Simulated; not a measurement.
# Al3CrB: one candidate of a structure search, part 2 of 2

Aim: relax a trial structure of Al3CrB and see where it ends.

DFT PBE, scalar-relativistic, plane waves, PAW.

### 4 Relaxation on the finer mesh

The end of the coarse run is made exact in the group found at a tolerance of 0.06 Å and reduced to its primitive cell.

Input file input.yaml:

```yaml
crystal:
  lattice:
    - [4.6665804269, 0.0, 0.0]
    - [0.0, 4.6665804269, 0.0]
    - [0.0, 0.0, 4.6665804269]
  atoms:
    - { symbol: Al, position: [0.5, 0.0, 0.5] }
    - { symbol: Al, position: [0.0, 0.5, 0.5] }
    - { symbol: Al, position: [0.5, 0.5, 0.0] }
    - { symbol: Cr, position: [0.5, 0.5, 0.5], spin: -1.37 }
    - { symbol: B, position: [0.0, 0.0, 0.0], spin: 0.24 }
basis:
  ecutwfc: 420
kpoints:
  mp_grid: { grid: [8, 8, 8] }
hamiltonian:
  xc: pbe
scf:
  occupations: { method: gaussian, width: 0.1 }
output:
  forces: true
  stress: true
  eigenvalues: true
  populations: true
magnetization:
  spin_polarized: true
relax:
  adjacent_minimum: "off"
  f_tol: 0.01
  max_steps: 80
  cell: { stress_tol: 0.05 }
```

The run is started by

```
$ dft run input.yaml --threads 1 --pin off --max-ram 2560MiB --backend cpu --events-out ev --progress --plain --runs-dir out
```

Standard output:

```text
Warning: RAYON_NUM_THREADS=1 ignored (pool sized by the plan → 1); use --threads N
Engine: dft, x86_64-unknown-linux-gnu
Pseudopotentials: kind: paw
Pseudopotential: Al, paw, valence charge 3, recommended cutoff 420 eV (normal), Al.paw
Pseudopotential: Cr, paw, valence charge 14, recommended cutoff 420 eV (normal), Cr.paw
Pseudopotential: B, paw, valence charge 3, recommended cutoff 420 eV (normal), B.paw
Functional definition: PBE
  parameter kappa = 0.804
  parameter beta = 0.06672455060314922
  exchange = pbe_x(kappa = kappa, mu = beta*pi^2/3)
  correlation = pbe_c(beta = beta)
Crystal: 5 atoms, lattice volume = 101.624 Å³
Basis set: ecut = 420 eV, 1935 PW (Γ), exchange–correlation on 64×64×64 points (8 copies of the dense FFT grid, shifted against one another)
Bands: 19, of which v1, the nominal top of the filled ones, is band 13 counted from 1 (12 counted from 0)
Symmetry: 48 space group operations
Space group: Pm-3m (ITA 221), of the structure as read, at distance tolerance 4.7e-5 Å
Magnetic group: BNS 221.92 (UNI 1594), of the structure as read, at distance tolerance 4.7e-5 Å
k-points: 35 of 512
Non-local potential: Al, projectors of the file, l = 0: 2, l = 1: 2, l = 2: 1
Non-local potential: Cr, projectors of the file, l = 0: 3, l = 1: 2, l = 2: 3, l = 3: 1
Non-local potential: B, projectors of the file, l = 0: 2, l = 1: 2, l = 2: 1
PAW form: soft (Blöchl's): semilocal exchange-correlation on the pseudo side does not see the compensation charge
PAW one-centre angular grid: Al, 110 points (default); XC on 64 Gauss nodes
PAW one-centre angular grid: Cr, 590 points (default); XC on 64 Gauss nodes
PAW one-centre angular grid: B, 110 points (default); XC on 64 Gauss nodes
Starting moments: Σ|m| = 1.61 μB on 2 of 5 sites
Initial wavefunctions: pseudopotential atomic-orbital guess
Functional: x = pbe(κ = 0.804, μ = 0.2195149727645171), c = pbe(β = 0.06672455060314922)
SCF iter   1: F=—  HF=-5141.051073 eV  |F-HF|=—  |Δ(HF+E_count)|=         —  Δρ=3.45e-2 (↑2.79e-2 ↓3.45e-2)  dr2=4.36e0  dr2_m=2.10e-2  M=-1.281 μB ∫|m|=1.683 μB  β_m=0.30  ethr=3.10e-3  ⟨swp⟩=5.7  Hψ=6762  notcnv=0
Mixer restart at iter 1: flushing history
preconditioner: auto → Kerker (q_TF=auto, 2.174 Å⁻¹)  [metal: Δε(μ)=0.001 eV  Ē_g=4.906 eV  σ=0.100 eV  W_gap=0.00  n_scr=18 (ndim 8)  ℏωp=15.6 eV  f_vac=0.000  D(μ)=6.86/eV (n_scr^D=80)]
spin=Collinear: Kerker preconditioning applied to the charge; magnetization (m = ρ↑ − ρ↓) channel mixes plain (no charge-response kernel on spin).
SCF iter   2: F=—  HF=-5139.692370 eV  |F-HF|=—  |Δ(HF+E_count)|=    1.36e0  Δρ=1.66e-2 (↑1.56e-2 ↓1.66e-2)  dr2=2.06e0  dr2_m=6.40e-3  M=-1.329 μB ∫|m|=1.762 μB  β_m=0.40  ethr=3.10e-3  ⟨swp⟩=2.4  Hψ=3092  notcnv=0  defer=85
SCF iter   3: F=—  HF=-5139.461308 eV  |F-HF|=—  |Δ(HF+E_count)|=   2.31e-1  Δρ=1.06e-2 (↑9.92e-3 ↓1.06e-2)  dr2=9.79e-1  dr2_m=4.02e-3  M=-1.328 μB ∫|m|=1.823 μB  β_m=0.70  ethr=3.10e-3  ⟨swp⟩=2.0  Hψ=1646  notcnv=0  defer=87
SCF iter   4: F=—  HF=-5139.275807 eV  |F-HF|=—  |Δ(HF+E_count)|=   1.86e-1  Δρ=2.39e-3 (↑2.39e-3 ↓1.98e-3)  dr2=2.65e-2  dr2_m=3.84e-4  M=-1.265 μB ∫|m|=1.923 μB  β_m=0.82  ethr=3.10e-3  ⟨swp⟩=2.4  Hψ=2558  notcnv=0  defer=88
SCF iter   5: F=—  HF=-5139.321310 eV  |F-HF|=—  |Δ(HF+E_count)|=         —  Δρ=2.29e-3 (↑2.29e-3 ↓1.28e-3)  dr2=1.81e-2  dr2_m=3.34e-4  M=-1.288 μB ∫|m|=1.966 μB  β_m=0.82  ethr=1.02e-4  ⟨swp⟩=2.1  Hψ=2330  notcnv=0  defer=88
Mixer restart at iter 5: flushing history
SCF iter   6: F=—  HF=-5139.330019 eV  |F-HF|=—  |Δ(HF+E_count)|=   8.71e-3  Δρ=4.15e-3 (↑9.62e-4 ↓4.15e-3)  dr2=1.55e-2  dr2_m=4.14e-3  M=-1.349 μB ∫|m|=2.050 μB  β_m=0.54  ethr=6.94e-5  ⟨swp⟩=2.0  Hψ=2502  notcnv=0  defer=88
SCF iter   7: F=—  HF=-5139.326876 eV  |F-HF|=—  |Δ(HF+E_count)|=   3.14e-3  Δρ=1.04e-3 (↑1.04e-3 ↓9.87e-4)  dr2=6.70e-4  dr2_m=8.77e-4  M=-1.335 μB ∫|m|=2.034 μB  β_m=0.49  ethr=5.97e-5  ⟨swp⟩=2.3  Hψ=2384  notcnv=0  defer=87
SCF iter   8: F=—  HF=-5139.327069 eV  |F-HF|=—  |Δ(HF+E_count)|=   1.93e-4  Δρ=1.00e-3 (↑3.38e-4 ↓1.00e-3)  dr2=5.51e-4  dr2_m=3.88e-4  M=-1.360 μB ∫|m|=2.071 μB  β_m=0.86  ethr=2.58e-6  ⟨swp⟩=2.2  Hψ=1987  notcnv=0  defer=87
SCF iter   9: F=—  HF=-5139.327034 eV  |F-HF|=—  |Δ(HF+E_count)|=   3.54e-5  Δρ=2.17e-4 (↑2.17e-4 ↓5.78e-5)  dr2=5.86e-5  dr2_m=1.37e-5  M=-1.369 μB ∫|m|=2.090 μB  β_m=0.93  ethr=2.12e-6  ⟨swp⟩=2.3  Hψ=1976  notcnv=0  defer=87
SCF iter  10: F=—  HF=-5139.326968 eV  |F-HF|=—  |Δ(HF+E_count)|=   6.65e-5  Δρ=3.90e-5 (↑3.90e-5 ↓1.78e-5)  dr2=5.41e-6  dr2_m=1.37e-7  M=-1.378 μB ∫|m|=2.105 μB  β_m=0.96  ethr=2.25e-7  ⟨swp⟩=2.1  Hψ=1969  notcnv=0  defer=87
SCF iter  11: F=—  HF=-5139.326968 eV  |F-HF|=—  |Δ(HF+E_count)|=   9.26e-7  Δρ=1.12e-5 (↑1.12e-5 ↓9.07e-6)  dr2=6.32e-8  dr2_m=8.91e-8  M=-1.379 μB ∫|m|=2.106 μB  β_m=0.98  ethr=2.08e-8  ⟨swp⟩=1.8  Hψ=1667  notcnv=0  defer=87
SCF iter  12: F=—  HF=-5139.326968 eV  |F-HF|=—  |Δ(HF+E_count)|=   2.93e-8  Δρ=1.44e-6 (↑1.44e-6 ↓8.56e-7)  dr2=7.04e-9  dr2_m=3.05e-10  M=-1.379 μB ∫|m|=2.107 μB  β_m=0.99  ethr=2.43e-10  ⟨swp⟩=2.0  Hψ=1969  notcnv=0  defer=87
SCF iter  13: F=-5139.326968 eV  HF=-5139.326968 eV  |F-HF|=4.75e-8  |Δ(HF+E_count)|=   1.33e-8  Δρ=2.94e-6 (↑2.94e-6 ↓2.70e-6)  dr2=5.07e-8  dr2_m=7.94e-11  M=-1.379 μB ∫|m|=2.107 μB  ethr=2.71e-11  ⟨swp⟩=6.4  Hψ=5846  notcnv=0
SCF 1 converged in 13 iterations: F = -5139.326968 eV  dr2 = 5.07e-8
relax step   1: F+E_penalty+E_count = -5139.32696844 eV  Δ(F+E_penalty+E_count) = +0.000e0 eV  max|allowed force component| = 7.983e-29 eV/Å  Δτ_max = 0.0000 Å  P = -0.139 GPa  Ω = 101.624 Å³  (13 SCF iters, dr2 threshold 1.00e-7 eV, accepted)
[... 17 lines left out ...]
relax step   2: F+E_penalty+E_count = -5139.32711632 eV  Δ(F+E_penalty+E_count) = -1.479e-4 eV  max|allowed force component| = 3.333e-30 eV/Å  Δτ_max = 0.0000 Å  P = -0.059 GPa  Ω = 101.457 Å³  energy of the carried Pulay correction = +4.424e-5 eV  (9 SCF iters, dr2 threshold 4.85e-8 eV, accepted)
[... 13 lines left out ...]
relax step   3: F+E_penalty+E_count = -5139.32717179 eV  Δ(F+E_penalty+E_count) = -5.547e-5 eV  max|allowed force component| = 9.940e-30 eV/Å  Δτ_max = 0.0000 Å  P = +0.000 GPa  Ω = 101.334 Å³  energy of the carried Pulay correction = +7.699e-5 eV  (8 SCF iters, dr2 threshold 8.79e-9 eV, accepted)
[... 15 lines left out ...]
relax step   4: F+E_penalty+E_count = -5139.32709231 eV  Δ(F+E_penalty+E_count) = +7.949e-5 eV  max|allowed force component| = 3.497e-30 eV/Å  Δτ_max = 0.0000 Å  P = -0.001 GPa  Ω = 101.334 Å³  stress off target by 5.20e-4 GPa  SCF on the basis re-selected at this cell (its energy is not comparable with the rows above)  (9 SCF iters)
basis re-selected at this cell: Δ(F+E_penalty+E_count) = +7.949e-5 eV, ΔP = -0.001 GPa vs the last step (what re-selecting the basis moved, of the pressure what is left beyond the Pulay correction that the steps carried, after the strain that the cell walked since its last selection, with what the two solves' SCF thresholds leave and, on support functions, any second-order correction that the steps lacked; it is no measure of the basis error at this ecutwfc). This SCF's stress stands 5.20e-4 GPa from its target on what of the cell is left free (relax.cell.stress_tol is 5.00e-2 GPa) and its largest allowed force component is 3.50e-30 eV/Å (relax.f_tol is 1.00e-2 eV/Å): within both
SCF converged after 9 iterations
Magnetization: -1.3656 μB (12.3172 up, 13.6828 down)
Absolute magnetization: 2.0864 μB (∫|ρ↑−ρ↓|, with the PAW one-centre terms)
Spin contamination: 0.1283 ħ² per cell (⟨S²⟩ above its minimum at these occupations)
Per-site moments (μB) at R_I (Å): [(-0.011581513119231711, 0.961564759885528), (-0.011581513119231193, 0.961564759885528), (-0.011581513119231399, 0.961564759885528), (-1.1546039201540828, 0.961564759885528), (0.2026940774703868, 1.359857924530142)]
Free energy (F): -5139.327092 eV
Harris-Foulkes:  -5139.327092 eV  (|F-HF|=9.09e-12)
Internal energy: -5139.308831 eV  (E = F + TS)
E sigma→0 (E₀):  -5139.317962 eV
Entropy (-TS):   -0.018261 eV (-3.652 meV/atom)
Fermi energy:    5.045477 eV
--- Per-component energies (eV) ---
  E_band       = -306.287371
  E_kinetic    = 439.519393
  E_local      = -2663.573932  (includes V_loc(G=0)·N_el)
  E_nonlocal   = 133.621976
  E_hartree    = 1167.573996
  E_xc         = -281.724276
  E_vxc        = -290.698472  (∫ρ·V_xc dr)
  E_paw        = -2679.653234  (= ΣΔE_a)
  E_vpaw       = -260.304936  (= ΣTr[D̂ρ^β])
  E_aug_tail   = 0.000381  (compensation charges beyond the density's cutoff)
  E_ewald      = -1255.073136
  E_smearing   = -0.018261  (= −TS)
  E_closure    = 0.000000  (closes the sum)
  Σ components = -5139.327092   (vs F -5139.327092, Δ=0.00e0)
--- Forces (eV/Å), atoms counted from 1 ---
  atom   1  Al    -0.00000000     0.00000000     0.00000000
  atom   2  Al    -0.00000000    -0.00000000    -0.00000000
  atom   3  Al    -0.00000000    -0.00000000     0.00000000
  atom   4  Cr     0.00000000     0.00000000     0.00000000
  atom   5  B      0.00000000    -0.00000000     0.00000000
  max |Σ_I F_I| component: 4.44e-30 eV/Å
--- Stress (GPa, compression-positive) ---
       -0.000520       0.000000       0.000000
        0.000000      -0.000520      -0.000000
        0.000000      -0.000000      -0.000520
  P = ⅓ Tr σ = -0.0005 GPa (-0.005 kbar)
--- Band table (eV; the first three rows and the last of 70) ---
  k-point 0 ↑: bands = ["-64.5959", "-36.0480", "-36.0480", "-36.0480", "-3.0608", "1.4822", "2.4533", "2.4533", "3.5183", "3.5183", "3.5183", "5.6635", "5.6635", "5.6635", "7.4943", "7.4943", "7.4943", "7.8026", "7.8026"]
  k-point 1 ↑: bands = ["-64.5958", "-36.0485", "-36.0481", "-36.0481", "-2.9593", "1.1685", "2.2154", "2.4944", "3.5799", "3.5799", "4.0161", "5.6189", "5.6189", "5.6726", "7.0844", "7.3621", "7.3621", "7.7348", "8.1329"]
  k-point 2 ↑: bands = ["-64.5958", "-36.0495", "-36.0481", "-36.0481", "-2.6571", "0.3004", "2.3111", "2.5999", "3.7513", "3.7513", "4.5429", "5.4967", "5.4967", "5.6948", "6.4460", "7.0214", "7.0214", "7.5192", "8.8543"]
  k-point 34 ↓: bands = ["-65.8312", "-37.2715", "-37.2715", "-37.2715", "0.1291", "1.5893", "1.5893", "1.5893", "1.6188", "2.1860", "2.1860", "2.1860", "4.1447", "4.1447", "5.8347", "5.8347", "5.8347", "10.3606", "10.3606"]
--- Relaxed structure (3 steps of the walk, 3 accepted, 1 SCFs on fresh bases) ---
  F+E_penalty+E_count = -5139.32709231 eV   max|allowed force component| = 3.497e-30 eV/Å   (the final SCF, on the basis selected at the relaxed cell)
  cell:  # Å, volume = 101.3337 Å³
    - [4.6621321691419535, -6.018531076210112e-35, -2.407412430484045e-35]
    - [-7.623472696532808e-35, 4.6621321691419535, 0.0]
    - [-3.209883240645393e-35, 0.0, 4.6621321691419535]
  atoms:
    - { symbol: Al, position: [0.5, 1.1150609617889089e-37, 0.5] }
    - { symbol: Al, position: [-1.491226105046039e-37, 0.5, 0.5] }
    - { symbol: Al, position: [0.5, 0.5, -4.030340816789387e-39] }
    - { symbol: Cr, position: [0.5, 0.5, 0.5] }
    - { symbol: B, position: [5.293180953972325e-37, -4.157968285662794e-37, 3.62730673698732e-38] }
--- Löwdin populations: 5 sites ---
  site symbol       q [e]    m [muB]
     0     Al      2.8209    -0.0304
     1     Al      2.8209    -0.0304
     2     Al      2.8209    -0.0304
     3     Cr     14.2538    -1.5081
     4      B      3.1258     0.2639
  spilling = 0.006063 (of n_electrons = 26.000000)
```

Wall time 21 s (1 thread of Intel Xeon 6975P-C (Granite Rapids), shared host); peak memory 0.5 GiB.

The steps of the relaxation:

```csv
step,energy from step 1 (eV/cell),largest force component (eV/Å),pressure (GPa),volume (Å³)
1,0.0000,0.0000,-0.14,101.62
2,-0.0001,0.0000,-0.06,101.46
3,-0.0002,0.0000,0.00,101.33
4,-0.0001,0.0000,0.00,101.33
```

Step 1 is the start. Step 4 repeats the geometry before it on a plane-wave basis chosen anew for that cell, so its energy need not be comparable with the rows above.

|  | before | after | change |
| --- | --- | --- | --- |
| a (Å) | 4.667 | 4.662 | -0.1 % |
| b (Å) | 4.667 | 4.662 | -0.1 % |
| c (Å) | 4.667 | 4.662 | -0.1 % |
| volume (Å³/atom) | 20.32 | 20.27 | -0.3 % |
| shortest distance (Å) | 2.333 | 2.331 | -0.1 % |
| space group (0.01 Å) | Pm-3m | Pm-3m | same |

Forces and stress were held to the start's 48 operations: a distortion of lower symmetry was not tested.

Per atom:

```tsv
atom	moment in the atom's sphere (μB)	Löwdin electrons
Al1	-0.01	2.82
Al2	-0.01	2.82
Al3	-0.01	2.82
Cr4	-1.15	14.25
B5	0.20	3.13
```

The Löwdin counts miss 0.16 of the 26 electrons, which the atomic orbitals do not span, so they are no charges.

### 5 Results

This closing draws on all 2 parts. Changes of volume or cell count from the first structure of part 1.

```
                              quantity                                                                      value
symmetry at the end (tolerance 0.05 Å)                                                space group Pm-3m (No. 221)
                     conventional cell  a = 4.662 Å, b = 4.662 Å, c = 4.662 Å, α = 90.00°, β = 90.00°, γ = 90.00°
                                volume                                                              20.27 Å³/atom
              energy over the elements                                                              +1.37 eV/atom
                       gap on the mesh                                                               none (metal)
                          total moment                                                              -1.37 μB/cell
```

The space group Pm-3m (No. 221) is kept, and the volume per atom grows by 58.4 % from the first guess. The formation energy is positive, so the separate elements lie lower. No finished test with a distortion of lower symmetry is shown, so the end may be a saddle point. Other magnetic orders were not searched.
